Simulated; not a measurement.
# GeF5: a trial structure relaxed, part 2 of 2

Where does this trial cell of GeF5 go when cell and atoms are let free?

DFT PBE, scalar-relativistic, plane waves, PAW.

### 4 Relaxation on the finer mesh

The end of the coarse run is made exact in the group found at a tolerance of 0.06 Å and reduced to its primitive cell.

File input.yaml:

```yaml
crystal:
  lattice:
    - [3.3209531993, 0.0, 0.0]
    - [-1.6604765996, 2.8760298354, 0.0]
    - [0.0, 0.0, 9.3095987466]
  atoms:
    - { symbol: Ge, position: [0.0, 0.0, 0.0] }
    - { symbol: F, position: [0.6666666667, 0.3333333333, 0.8704919413] }
    - { symbol: F, position: [0.0, 0.0, 0.6218090391] }
    - { symbol: F, position: [0.6666666667, 0.3333333333, 0.5] }
    - { symbol: F, position: [0.0, 0.0, 0.3781909609] }
    - { symbol: F, position: [0.6666666667, 0.3333333333, 0.1295080587] }
basis:
  ecutwfc: 420
kpoints:
  mp_grid: { grid: [12, 12, 4] }
hamiltonian:
  xc: pbe
scf:
  occupations: { method: gaussian, width: 0.1 }
output:
  forces: true
  stress: true
  eigenvalues: true
  write_density: true
  write_potential: true
  elf: true
  volumetric_format: npy
relax:
  adjacent_minimum: "off"
  f_tol: 0.01
  max_steps: 80
  cell: { stress_tol: 0.05 }
```

On the command line:

```
$ dft run input.yaml --threads 1 --pin off --max-ram 2560MiB --backend cpu --events-out ev --progress --plain --runs-dir out
```

Output:

```text
Warning: RAYON_NUM_THREADS=1 ignored (pool sized by the plan → 1); use --threads N
[... 9 set-up lines as earlier in the session ...]
Crystal: 6 atoms, lattice volume = 88.917 Å³
Basis set: ecut = 420 eV, 1759 PW (Γ), exchange–correlation on 48×48×128 points (8 copies of the dense FFT grid, shifted against one another)
Bands: 31, of which v1, the nominal top of the filled ones, is band 25 counted from 1 (24 counted from 0)
[... 1 set-up line as earlier in the session ...]
Space group: P-6m2 (ITA 187), of the structure as read, at distance tolerance 4.5e-5 Å
k-points: 57 of 576 (time reversal used)
[... 8 set-up lines as earlier in the session ...]
SCF iter   1: F=—  HF=-8325.244818 eV  |F-HF|=—  |Δ(HF+E_count)|=         —  Δρ=2.08e-2  dr2=8.34e-1  ethr=1.77e-3  ⟨swp⟩=6.1  Hψ=7939  notcnv=0  defer=4
preconditioner: auto → LDOS  [metal: Δε(μ)=0.006 eV  Ē_g=16.725 eV  σ=0.100 eV  W_gap=0.03  n_scr=24 (ndim 8)  ℏωp=27.6 eV  f_vac=0.206  D(μ)=9.05/eV (n_scr^D=120)  β→1.0]
SCF iter   2: F=—  HF=-8326.270763 eV  |F-HF|=—  |Δ(HF+E_count)|=    1.03e0  Δρ=1.16e-1  dr2=3.70e1  ethr=1.70e-3  ⟨swp⟩=2.4  Hψ=3164  notcnv=0  defer=57  recentre
SCF iter   3: F=—  HF=-8325.197364 eV  |F-HF|=—  |Δ(HF+E_count)|=    1.07e0  Δρ=1.59e-2  dr2=7.01e-1  ethr=1.70e-3  ⟨swp⟩=2.1  Hψ=3180  notcnv=0  defer=40
SCF iter   4: F=—  HF=-8325.131129 eV  |F-HF|=—  |Δ(HF+E_count)|=   6.62e-2  Δρ=1.44e-2  dr2=5.54e-1  ethr=1.43e-3  ⟨swp⟩=1.6  Hψ=2256  notcnv=0  defer=57
SCF iter   5: F=—  HF=-8325.060625 eV  |F-HF|=—  |Δ(HF+E_count)|=   7.05e-2  Δρ=1.10e-2  dr2=3.31e-1  ethr=1.13e-3  ⟨swp⟩=2.0  Hψ=1767  notcnv=0  defer=57
SCF iter   6: F=—  HF=-8325.067679 eV  |F-HF|=—  |Δ(HF+E_count)|=   7.05e-3  Δρ=2.15e-2  dr2=1.18e0  ethr=6.76e-4  ⟨swp⟩=1.0  Hψ=2224  notcnv=0  defer=56  recentre
SCF iter   7: F=—  HF=-8325.041653 eV  |F-HF|=—  |Δ(HF+E_count)|=   2.60e-2  Δρ=4.84e-3  dr2=2.62e-2  ethr=6.76e-4  ⟨swp⟩=2.0  Hψ=1767  notcnv=0  defer=56
SCF iter   8: F=—  HF=-8325.058391 eV  |F-HF|=—  |Δ(HF+E_count)|=   1.67e-2  Δρ=1.63e-2  dr2=7.56e-1  ethr=5.34e-5  ⟨swp⟩=1.0  Hψ=2223  notcnv=0  defer=56
SCF iter   9: F=—  HF=-8325.040510 eV  |F-HF|=—  |Δ(HF+E_count)|=   1.79e-2  Δρ=1.52e-3  dr2=1.66e-3  ethr=5.34e-5  ⟨swp⟩=1.0  Hψ=1710  notcnv=0  defer=56
SCF iter  10: F=—  HF=-8325.040511 eV  |F-HF|=—  |Δ(HF+E_count)|=   8.25e-7  Δρ=7.81e-4  dr2=1.19e-3  ethr=3.39e-6  ⟨swp⟩=1.0  Hψ=1710  notcnv=0  defer=56
SCF iter  11: F=—  HF=-8325.041171 eV  |F-HF|=—  |Δ(HF+E_count)|=   6.60e-4  Δρ=2.91e-3  dr2=2.26e-2  ethr=2.43e-6  ⟨swp⟩=1.0  Hψ=1710  notcnv=0  defer=56  recentre
SCF iter  12: F=—  HF=-8325.040641 eV  |F-HF|=—  |Δ(HF+E_count)|=   5.30e-4  Δρ=1.26e-3  dr2=4.27e-3  ethr=2.43e-6  ⟨swp⟩=1.0  Hψ=1710  notcnv=0  defer=56
SCF iter  13: F=—  HF=-8325.040512 eV  |F-HF|=—  |Δ(HF+E_count)|=   1.29e-4  Δρ=2.46e-5  dr2=5.87e-7  ethr=2.43e-6  ⟨swp⟩=1.0  Hψ=1710  notcnv=0  defer=56
SCF iter  14: F=—  HF=-8325.040363 eV  |F-HF|=—  |Δ(HF+E_count)|=   1.49e-4  Δρ=4.90e-5  dr2=3.25e-6  ethr=1.20e-9  ⟨swp⟩=2.0  Hψ=2859  notcnv=0  defer=56
SCF iter  15: F=—  HF=-8325.040363 eV  |F-HF|=—  |Δ(HF+E_count)|=   4.16e-8  Δρ=2.85e-5  dr2=3.14e-7  ethr=1.20e-9  ⟨swp⟩=1.1  Hψ=1713  notcnv=0  defer=56
SCF iter  16: F=-8325.040363 eV  HF=-8325.040363 eV  |F-HF|=1.08e-8  |Δ(HF+E_count)|=   2.31e-8  Δρ=5.20e-6  dr2=1.37e-8  ethr=2.04e-10  ⟨swp⟩=11.2  Hψ=10797  notcnv=0
SCF 1 converged in 16 iterations: F = -8325.040363 eV  dr2 = 1.37e-8
relax step   1: F+E_penalty+E_count = -8325.04036263 eV  Δ(F+E_penalty+E_count) = +0.000e0 eV  max|allowed force component| = 1.358e-2 eV/Å  Δτ_max = 0.0000 Å  P = +0.050 GPa  Ω = 88.917 Å³  (16 SCF iters, dr2 threshold 1.00e-7 eV, accepted)
Crystal: 6 atoms, lattice volume = 88.833 Å³
Initial density: handed on by an earlier stage of this run
Initial wavefunctions: those handed on with the density
iter 1 solved again at ethr=5.84e-5 eV; its pass at ethr=3.10e-3 eV (dr2=2.86e-2 eV) is discarded
SCF iter   1: F=—  HF=-8325.042551 eV  |F-HF|=—  |Δ(HF+E_count)|=         —  Δρ=3.81e-3  dr2=2.85e-2  ethr=5.84e-5  ⟨swp⟩=1.0  Hψ=6823  notcnv=0
preconditioner: auto → LDOS  [metal: Δε(μ)=0.004 eV  Ē_g=16.727 eV  σ=0.100 eV  W_gap=0.02  n_scr=24 (ndim 8)  ℏωp=27.6 eV  f_vac=0.209  D(μ)=12.74/eV (n_scr^D=200)  β→1.0]
SCF iter   2: F=—  HF=-8325.041664 eV  |F-HF|=—  |Δ(HF+E_count)|=   8.87e-4  Δρ=2.95e-3  dr2=1.47e-3  ethr=5.82e-5  ⟨swp⟩=1.0  Hψ=1767  notcnv=0
SCF iter   3: F=—  HF=-8325.041653 eV  |F-HF|=—  |Δ(HF+E_count)|=   1.06e-5  Δρ=7.73e-4  dr2=5.55e-4  ethr=3.00e-6  ⟨swp⟩=1.0  Hψ=1767  notcnv=0
SCF iter   4: F=—  HF=-8325.041756 eV  |F-HF|=—  |Δ(HF+E_count)|=   1.03e-4  Δρ=6.57e-4  dr2=4.17e-4  ethr=1.13e-6  ⟨swp⟩=1.0  Hψ=1767  notcnv=0
SCF iter   5: F=—  HF=-8325.041786 eV  |F-HF|=—  |Δ(HF+E_count)|=   2.97e-5  Δρ=4.34e-4  dr2=1.56e-4  ethr=8.51e-7  ⟨swp⟩=1.0  Hψ=1767  notcnv=0
SCF iter   6: F=—  HF=-8325.041636 eV  |F-HF|=—  |Δ(HF+E_count)|=   1.49e-4  Δρ=9.89e-5  dr2=7.09e-6  ethr=3.19e-7  ⟨swp⟩=1.0  Hψ=1767  notcnv=0
SCF iter   7: F=—  HF=-8325.041636 eV  |F-HF|=—  |Δ(HF+E_count)|=   1.90e-7  Δρ=2.12e-5  dr2=3.83e-7  ethr=1.45e-8  ⟨swp⟩=1.0  Hψ=1767  notcnv=0
SCF iter   8: F=-8325.041636 eV  HF=-8325.041636 eV  |F-HF|=2.00e-8  |Δ(HF+E_count)|=   2.13e-8  Δρ=5.05e-6  dr2=3.13e-8  ethr=4.48e-10  ⟨swp⟩=8.0  Hψ=10672  notcnv=0
SCF 2 converged in 8 iterations: F = -8325.041636 eV  dr2 = 3.13e-8
relax step   2: F+E_penalty+E_count = -8325.04163639 eV  Δ(F+E_penalty+E_count) = -1.274e-3 eV  max|allowed force component| = 1.303e-2 eV/Å  Δτ_max = 0.0033 Å  P = +0.012 GPa  Ω = 88.833 Å³  energy of the carried Pulay correction = +3.880e-4 eV  (8 SCF iters, dr2 threshold 2.20e-7 eV, accepted)
Crystal: 6 atoms, lattice volume = 88.486 Å³
Basis set: ecut = 420 eV, 1747 PW (Γ), exchange–correlation on 48×48×128 points (8 copies of the dense FFT grid, shifted against one another)
iter 1 solved again at ethr=1.24e-5 eV; its pass at ethr=3.10e-3 eV (dr2=6.09e-3 eV) is discarded
SCF iter   1: F=—  HF=-8325.043881 eV  |F-HF|=—  |Δ(HF+E_count)|=         —  Δρ=1.82e-3  dr2=5.98e-3  ethr=1.24e-5  ⟨swp⟩=2.8  Hψ=8170  notcnv=0
preconditioner: auto → LDOS  [metal: Δε(μ)=0.003 eV  Ē_g=16.723 eV  σ=0.100 eV  W_gap=0.02  n_scr=24 (ndim 8)  ℏωp=27.6 eV  f_vac=0.202  D(μ)=12.25/eV (n_scr^D=188)  β→1.0]
SCF iter   2: F=—  HF=-8325.043616 eV  |F-HF|=—  |Δ(HF+E_count)|=   2.65e-4  Δρ=7.65e-4  dr2=1.50e-4  ethr=1.22e-5  ⟨swp⟩=1.0  Hψ=1767  notcnv=0
SCF iter   3: F=—  HF=-8325.043648 eV  |F-HF|=—  |Δ(HF+E_count)|=   3.23e-5  Δρ=8.97e-4  dr2=2.44e-4  ethr=3.06e-7  ⟨swp⟩=2.0  Hψ=3152  notcnv=0
SCF iter   4: F=—  HF=-8325.043624 eV  |F-HF|=—  |Δ(HF+E_count)|=   2.49e-5  Δρ=1.48e-4  dr2=1.42e-5  ethr=3.06e-7  ⟨swp⟩=1.0  Hψ=1767  notcnv=0
SCF iter   5: F=—  HF=-8325.043463 eV  |F-HF|=—  |Δ(HF+E_count)|=   1.61e-4  Δρ=1.61e-4  dr2=1.75e-5  ethr=2.91e-8  ⟨swp⟩=2.0  Hψ=2488  notcnv=0
SCF iter   6: F=—  HF=-8325.043462 eV  |F-HF|=—  |Δ(HF+E_count)|=   5.88e-7  Δρ=7.36e-5  dr2=4.43e-6  ethr=2.91e-8  ⟨swp⟩=1.0  Hψ=1767  notcnv=0
SCF iter   7: F=—  HF=-8325.043462 eV  |F-HF|=—  |Δ(HF+E_count)|=   1.08e-7  Δρ=3.40e-5  dr2=1.53e-6  ethr=9.04e-9  ⟨swp⟩=2.0  Hψ=2028  notcnv=0
SCF iter   8: F=—  HF=-8325.043462 eV  |F-HF|=—  |Δ(HF+E_count)|=   1.11e-7  Δρ=1.94e-5  dr2=2.62e-7  ethr=3.12e-9  ⟨swp⟩=1.0  Hψ=1767  notcnv=0
SCF iter   9: F=-8325.043462 eV  HF=-8325.043462 eV  |F-HF|=7.19e-9  |Δ(HF+E_count)|=   7.25e-9  Δρ=3.48e-6  dr2=6.64e-9  ethr=3.46e-11  ⟨swp⟩=6.0  Hψ=9994  notcnv=0
SCF 3 converged in 9 iterations: F = -8325.043462 eV  dr2 = 6.64e-9
relax step   3: F+E_penalty+E_count = -8325.04346241 eV  Δ(F+E_penalty+E_count) = -1.826e-3 eV  max|allowed force component| = 6.094e-3 eV/Å  Δτ_max = 0.0073 Å  P = -0.007 GPa  Ω = 88.486 Å³  energy of the carried Pulay correction = +1.992e-3 eV  (9 SCF iters, dr2 threshold 1.69e-8 eV, accepted)
[... 13 lines left out ...]
relax step   4: F+E_penalty+E_count = -8325.04168880 eV  Δ(F+E_penalty+E_count) = +1.774e-3 eV  max|allowed force component| = 5.986e-3 eV/Å  Δτ_max = 0.0000 Å  P = -0.052 GPa  Ω = 88.486 Å³  stress off target by 1.30e-1 GPa  SCF on the basis re-selected at this cell (its energy is not comparable with the rows above)  (9 SCF iters)
[... 15 lines left out ...]
relax step   5: F+E_penalty+E_count = -8325.04340280 eV  Δ(F+E_penalty+E_count) = -1.714e-3 eV  max|allowed force component| = 2.264e-3 eV/Å  Δτ_max = 0.0046 Å  P = -0.004 GPa  Ω = 88.161 Å³  energy of the carried Pulay correction = +1.576e-3 eV  (9 SCF iters, dr2 threshold 4.23e-8 eV, accepted)
iter 1 solved again at ethr=1.26e-7 eV; its pass at ethr=3.10e-3 eV (dr2=6.16e-5 eV) is discarded
SCF iter   1: F=—  HF=-8325.041533 eV  |F-HF|=—  |Δ(HF+E_count)|=         —  Δρ=1.30e-4  dr2=9.45e-7  ethr=1.26e-7  ⟨swp⟩=2.8  Hψ=11589  notcnv=0
preconditioner: auto → LDOS  [metal: Δε(μ)=0.007 eV  Ē_g=16.731 eV  σ=0.100 eV  W_gap=0.04  n_scr=24 (ndim 8)  ℏωp=27.7 eV  f_vac=0.199  D(μ)=12.39/eV (n_scr^D=188)  β→1.0]
SCF iter   2: F=—  HF=-8325.041885 eV  |F-HF|=—  |Δ(HF+E_count)|=   3.52e-4  Δρ=8.92e-5  dr2=2.21e-6  ethr=1.93e-9  ⟨swp⟩=2.0  Hψ=2922  notcnv=0
SCF iter   3: F=—  HF=-8325.041884 eV  |F-HF|=—  |Δ(HF+E_count)|=   1.69e-7  Δρ=2.30e-5  dr2=1.54e-7  ethr=1.93e-9  ⟨swp⟩=1.1  Hψ=1770  notcnv=0
SCF iter   4: F=—  HF=-8325.041884 eV  |F-HF|=—  |Δ(HF+E_count)|=   1.01e-8  Δρ=7.57e-6  dr2=3.29e-8  ethr=3.14e-10  ⟨swp⟩=1.0  Hψ=1767  notcnv=0
SCF iter   5: F=—  HF=-8325.041884 eV  |F-HF|=—  |Δ(HF+E_count)|=   8.89e-9  Δρ=6.17e-6  dr2=2.66e-8  ethr=6.71e-11  ⟨swp⟩=1.0  Hψ=1767  notcnv=0
SCF iter   6: F=—  HF=-8325.041884 eV  |F-HF|=—  |Δ(HF+E_count)|=   3.06e-9  Δρ=4.27e-6  dr2=1.33e-8  ethr=5.44e-11  ⟨swp⟩=1.0  Hψ=1767  notcnv=0
SCF iter   7: F=—  HF=-8325.041884 eV  |F-HF|=—  |Δ(HF+E_count)|=   6.63e-9  Δρ=2.09e-6  dr2=3.56e-9  ethr=2.72e-11  ⟨swp⟩=1.0  Hψ=1767  notcnv=0
SCF iter   8: F=-8325.041884 eV  HF=-8325.041884 eV  |F-HF|=2.73e-11  |Δ(HF+E_count)|=   8.72e-9  Δρ=3.17e-7  dr2=5.47e-11  ethr=1.00e-12  ⟨swp⟩=4.6  Hψ=7840  notcnv=0
SCF 6 converged in 8 iterations: F = -8325.041884 eV  dr2 = 5.47e-11
relax step   6: F+E_penalty+E_count = -8325.04188437 eV  Δ(F+E_penalty+E_count) = +1.518e-3 eV  max|allowed force component| = 2.203e-3 eV/Å  Δτ_max = 0.0000 Å  P = -0.023 GPa  Ω = 88.161 Å³  stress off target by 4.58e-2 GPa  SCF on the basis re-selected at this cell (its energy is not comparable with the rows above)  (8 SCF iters)
basis re-selected at this cell: Δ(F+E_penalty+E_count) = +1.518e-3 eV, ΔP = -0.020 GPa vs the last step (what re-selecting the basis moved, of the pressure what is left beyond the Pulay correction that the steps carried, after the strain that the cell walked since its last selection, with what the two solves' SCF thresholds leave and, on support functions, any second-order correction that the steps lacked; it is no measure of the basis error at this ecutwfc). This SCF's stress stands 4.58e-2 GPa from its target on what of the cell is left free (relax.cell.stress_tol is 5.00e-2 GPa) and its largest allowed force component is 2.20e-3 eV/Å (relax.f_tol is 1.00e-2 eV/Å): within both
SCF converged after 8 iterations
Free energy (F): -8325.041884 eV
Harris-Foulkes:  -8325.041884 eV  (|F-HF|=2.73e-11)
Internal energy: -8324.979948 eV  (E = F + TS)
E sigma→0 (E₀):  -8325.010916 eV
Entropy (-TS):   -0.061936 eV (-10.323 meV/atom)
Fermi energy:    0.217975 eV
--- Per-component energies (eV) ---
  E_band       = -510.567847
  E_kinetic    = 1117.745223
  E_local      = -5933.247181  (includes V_loc(G=0)·N_el)
  E_nonlocal   = 780.299666
  E_hartree    = 2354.256910
  E_xc         = -465.362970
  E_vxc        = -563.216130  (∫ρ·V_xc dr)
  E_paw        = -3008.129751  (= ΣΔE_a)
  E_vpaw       = -620.673874  (= ΣTr[D̂ρ^β])
  E_aug_tail   = 0.010643  (compensation charges beyond the density's cutoff)
  E_ewald      = -3170.552488
  E_smearing   = -0.061936  (= −TS)
  E_closure    = -0.000000  (closes the sum)
  Σ components = -8325.041884   (vs F -8325.041884, Δ=0.00e0)
--- Forces (eV/Å), atoms counted from 1 ---
  atom   1  Ge     0.00000000     0.00000000     0.00000000
  atom   2  F     -0.00000000    -0.00000000    -0.00219499
  atom   3  F     -0.00000000    -0.00000000     0.00220269
  atom   4  F      0.00000000     0.00000000     0.00000000
  atom   5  F     -0.00000000    -0.00000000    -0.00220269
  atom   6  F     -0.00000000    -0.00000000     0.00219499
  max |Σ_I F_I| component: 1.85e-17 eV/Å
--- Stress (GPa, compression-positive) ---
       -0.012277      -0.000000       0.000000
        0.000000      -0.012277       0.000000
        0.000000       0.000000      -0.045796
  P = ⅓ Tr σ = -0.0235 GPa (-0.235 kbar)
--- Band table (eV; the first three rows and the last of 57) ---
  k-point 0: bands = ["-23.8307", "-23.8307", "-23.8129", "-23.7886", "-23.7886", "-22.0623", "-21.4137", "-21.1577", "-19.5590", "-19.0806", "-7.0798", "-3.2017", "-3.2017", "-2.5921", "-2.5921", "-2.1361", "-1.9841", "-1.9841", "-1.9724", "-1.5963", "-1.1903", "-0.5607", "-0.5607", "-0.0609", "-0.0609", "0.0688", "3.7739", "7.1911", "7.1911", "10.4381", "12.5574"]
  k-point 1: bands = ["-23.8307", "-23.8307", "-23.8129", "-23.7886", "-23.7886", "-22.0616", "-21.4189", "-21.1529", "-19.5598", "-19.0803", "-7.0799", "-3.2015", "-3.2015", "-2.5932", "-2.5932", "-2.1644", "-1.9835", "-1.9835", "-1.8839", "-1.5981", "-1.3046", "-0.5609", "-0.5609", "-0.0608", "-0.0608", "0.1409", "3.7412", "7.1910", "7.1910", "10.6440", "12.0171"]
  k-point 2: bands = ["-23.8307", "-23.8307", "-23.8129", "-23.7886", "-23.7886", "-22.0607", "-21.4239", "-21.1482", "-19.5607", "-19.0800", "-7.0798", "-3.2013", "-3.2013", "-2.5945", "-2.5945", "-2.1813", "-1.9829", "-1.9829", "-1.7749", "-1.5936", "-1.4492", "-0.5616", "-0.5616", "-0.0608", "-0.0608", "0.2081", "3.7082", "7.1910", "7.1910", "11.0975", "11.3556"]
  k-point 56: bands = ["-23.8815", "-23.8721", "-23.8108", "-23.8010", "-23.7847", "-21.7004", "-21.1570", "-20.2876", "-19.9380", "-19.4642", "-7.0132", "-4.8577", "-4.1275", "-3.8477", "-3.2672", "-2.9915", "-2.6682", "-2.5504", "-1.8045", "-0.9748", "-0.9626", "-0.1139", "-0.0187", "0.3398", "0.3669", "0.4517", "3.7304", "5.9122", "6.6308", "12.4740", "13.5933"]
--- Relaxed structure (4 steps of the walk, 4 accepted, 2 SCFs on fresh bases) ---
  F+E_penalty+E_count = -8325.04188437 eV   max|allowed force component| = 2.203e-3 eV/Å   (the final SCF, on the basis selected at the relaxed cell)
  cell:  # Å, volume = 88.1610 Å³
    - [3.3327096670433223, -2.896985525126499e-11, 6.382932387587379e-30]
    - [-1.666354833496573, 2.8862112351119804, -6.359574139443794e-19]
    - [-1.0712178784064582e-33, -2.058569862826968e-18, 9.16539025093963]
  atoms:
    - { symbol: Ge, position: [-2.7755575615628926e-17, -3.2155349813418855e-33, -3.882022566158318e-21] }
    - { symbol: F, position: [0.6666666666666667, 0.33333333333333337, 0.8691702708142569] }
    - { symbol: F, position: [-2.7714626211314428e-17, 8.189880863018869e-20, 0.623176393299942] }
    - { symbol: F, position: [0.6666666666666667, 0.33333333333333337, 0.5] }
    - { symbol: F, position: [-2.7796525019943396e-17, -8.189880863020106e-20, 0.376823606700058] }
    - { symbol: F, position: [0.6666666666666667, 0.33333333333333337, 0.1308297291857429] }
```

Run time: 2.9 min. Hardware: 1 thread of Intel Xeon at 2.50GHz (Skylake/Cascade Lake), shared host; peak memory 0.44 GiB.

Relaxation path:

```
step  E - E(step 1) (eV/cell)  largest force component (eV/Å)  pressure (GPa)  volume (Å³)
   1                   0.0000                          0.0136            0.05        88.92
   2                  -0.0013                          0.0130            0.01        88.83
   3                  -0.0031                          0.0061           -0.01        88.49
   4                  -0.0013                          0.0060           -0.05        88.49
   5                  -0.0030                          0.0023            0.00        88.16
   6                  -0.0015                          0.0022           -0.02        88.16
```

Step 1 is the start. Steps 4, 6 each repeat the geometry before them on a plane-wave basis chosen anew, so the energy can jump there without any move.

|  | before | after | change |
| --- | --- | --- | --- |
| a (Å) | 3.321 | 3.333 | +0.4 % |
| b (Å) | 3.321 | 3.333 | +0.4 % |
| c (Å) | 9.310 | 9.165 | -1.5 % |
| volume (Å³/atom) | 14.82 | 14.69 | -0.9 % |
| shortest distance (Å) | 2.228 | 2.231 | +0.1 % |
| space group (0.01 Å) | P-6m2 | P-6m2 | same |

Forces and stress were held to the start's 12 operations: a distortion of lower symmetry was not tested.

Density in a lattice plane of the grid's cell (edges 3.33 and 9.17 Å, at 0.000 of the third edge), which holds Ge and F.

Values in e/Å³, 12 rows by 6 columns:
```
 0.92  0.40  0.19  0.21  0.19  0.40
 0.04  0.05  0.11  0.19  0.11  0.05
 0.11  0.06  0.02  0.02  0.02  0.06
 6.21  1.26  0.09  0.02  0.09  1.26
 7.19  1.40  0.12  0.07  0.12  1.40
 0.21  0.11  0.12  0.22  0.12  0.11
 7.19  1.40  0.12  0.07  0.12  1.40
 6.21  1.26  0.09  0.02  0.09  1.26
 0.11  0.06  0.02  0.02  0.02  0.06
 0.04  0.05  0.11  0.19  0.11  0.05
 0.92  0.40  0.19  0.21  0.19  0.40
56.19  3.76  0.24  0.10  0.24  3.76
```
Columns run along the first of these edges and rows up along the second, over one cell in 6 and 12 even steps from the bottom left corner. Atoms in the plane (fractional): Ge at (1.00, 1.00), F at (1.00, 0.62), F at (1.00, 0.38).

ELF in the same plane.

Values, 12 rows by 6 columns:
```
0.40 0.37 0.18 0.31 0.18 0.36
0.07 0.04 0.22 0.47 0.22 0.04
0.30 0.11 0.01 0.03 0.01 0.11
0.78 0.78 0.21 0.01 0.21 0.78
0.76 0.77 0.09 0.08 0.09 0.77
0.03 0.03 0.12 0.49 0.12 0.03
0.76 0.77 0.09 0.08 0.09 0.77
0.78 0.78 0.21 0.01 0.21 0.78
0.30 0.11 0.01 0.03 0.01 0.11
0.07 0.04 0.22 0.47 0.22 0.04
0.40 0.37 0.18 0.31 0.18 0.36
0.38 0.24 0.29 0.07 0.29 0.24
```
Columns run along the first of these edges and rows up along the second, over one cell in 6 and 12 even steps from the bottom left corner. Atoms in the plane (fractional): Ge at (1.00, 1.00), F at (1.00, 0.62), F at (1.00, 0.38).

Both are smooth fields of the valence electrons: close to the nuclei they are not physical.

The highest ELF values outside the cores: 0.85 in the shell around F, 0.6 Å from F; 0.47 beside Ge, off the lines to its neighbours, 0.9 Å from Ge.

### 5 Changing settings: mp_grid.grid [18, 18, 6]

File input.yaml:

```yaml
crystal:
  lattice:
    - [3.332709667, 0.0, 0.0]
    - [-1.6663548335, 2.8862112351, 0.0]
    - [0.0, 0.0, 9.1653902509]
  atoms:
    - { symbol: Ge, position: [0.0, 0.0, 0.0] }
    - { symbol: F, position: [0.6666666667, 0.3333333333, 0.8691702708] }
    - { symbol: F, position: [0.0, 0.0, 0.6231763933] }
    - { symbol: F, position: [0.6666666667, 0.3333333333, 0.5] }
    - { symbol: F, position: [0.0, 0.0, 0.3768236067] }
    - { symbol: F, position: [0.6666666667, 0.3333333333, 0.1308297292] }
basis:
  ecutwfc: 420
kpoints:
  mp_grid: { grid: [18, 18, 6] }
hamiltonian:
  xc: pbe
scf:
  occupations: { method: gaussian, width: 0.1 }
output:
  forces: true
  eigenvalues: true
  stress: true
```

On the command line:

```
$ dft run input.yaml --threads 1 --pin off --max-ram 2560MiB --backend cpu --events-out ev --progress --plain --runs-dir out
```

Output, cut to the lines that bear on the results:

```text
Warning: RAYON_NUM_THREADS=1 ignored (pool sized by the plan → 1); use --threads N
[...]
[... 4 set-up lines as earlier in the session ...]
[...]
Crystal: 6 atoms, lattice volume = 88.161 Å³
[...]
  atom   3  F     -0.00000000     0.00000000     0.00236823
  atom   4  F      0.00000000    -0.00000000     0.00000000
  atom   5  F     -0.00000000     0.00000000    -0.00236823
  atom   6  F     -0.00000000     0.00000000     0.00263436
[...]
--- Stress (GPa, compression-positive) ---
       -0.010618       0.000000       0.000000
        0.000000      -0.010618       0.000000
        0.000000       0.000000      -0.044420
  P = ⅓ Tr σ = -0.0219 GPa (-0.219 kbar)
--- Band table (eV; the first three rows and the last of 148) ---
[...]
```

Wall time 86 s (1 thread of Intel Xeon at 2.50GHz (Skylake/Cascade Lake), shared host); peak memory 0.56 GiB.

```csv
run,ending,energy change,pressure (GPa),gap (eV),force (eV/Å),cycles,time
step 4,converged,0,0.0,0.00,0.00,-,2.9 min
variant,converged,0.0 meV/atom,0.0,0.00,0.00,16,86 s
```

Changing the k-point mesh hardly moves the energy: 0.0 meV/atom.

### 6 Results

The summary covers parts 1 to 2. Changes of volume or cell count from the first structure of part 1.

| quantity | value |
| --- | --- |
| symmetry at the end (tolerance 0.05 Å) | space group P-6m2 (No. 187) |
| conventional cell | a = 3.333 Å, b = 3.333 Å, c = 9.165 Å, α = 90.00°, β = 90.00°, γ = 120.00° |
| volume | 14.69 Å³/atom |
| energy over the elements (uncorrected; H, N, O, F and Cl as molecules) | -0.34 eV/atom |
| gap on the mesh | none (metal) |

**Reading.** The space group P-6m2 (No. 187) is kept, and the volume per atom shrinks by 8.9 % from the first guess. It lies below the elements, which doesn't yet make it stable: competing phases were not computed in this session. No finished test with a distortion of lower symmetry is shown, so the end may be a saddle point. Spin polarisation is off in the runs that give these values; a magnetic solution could lie lower.
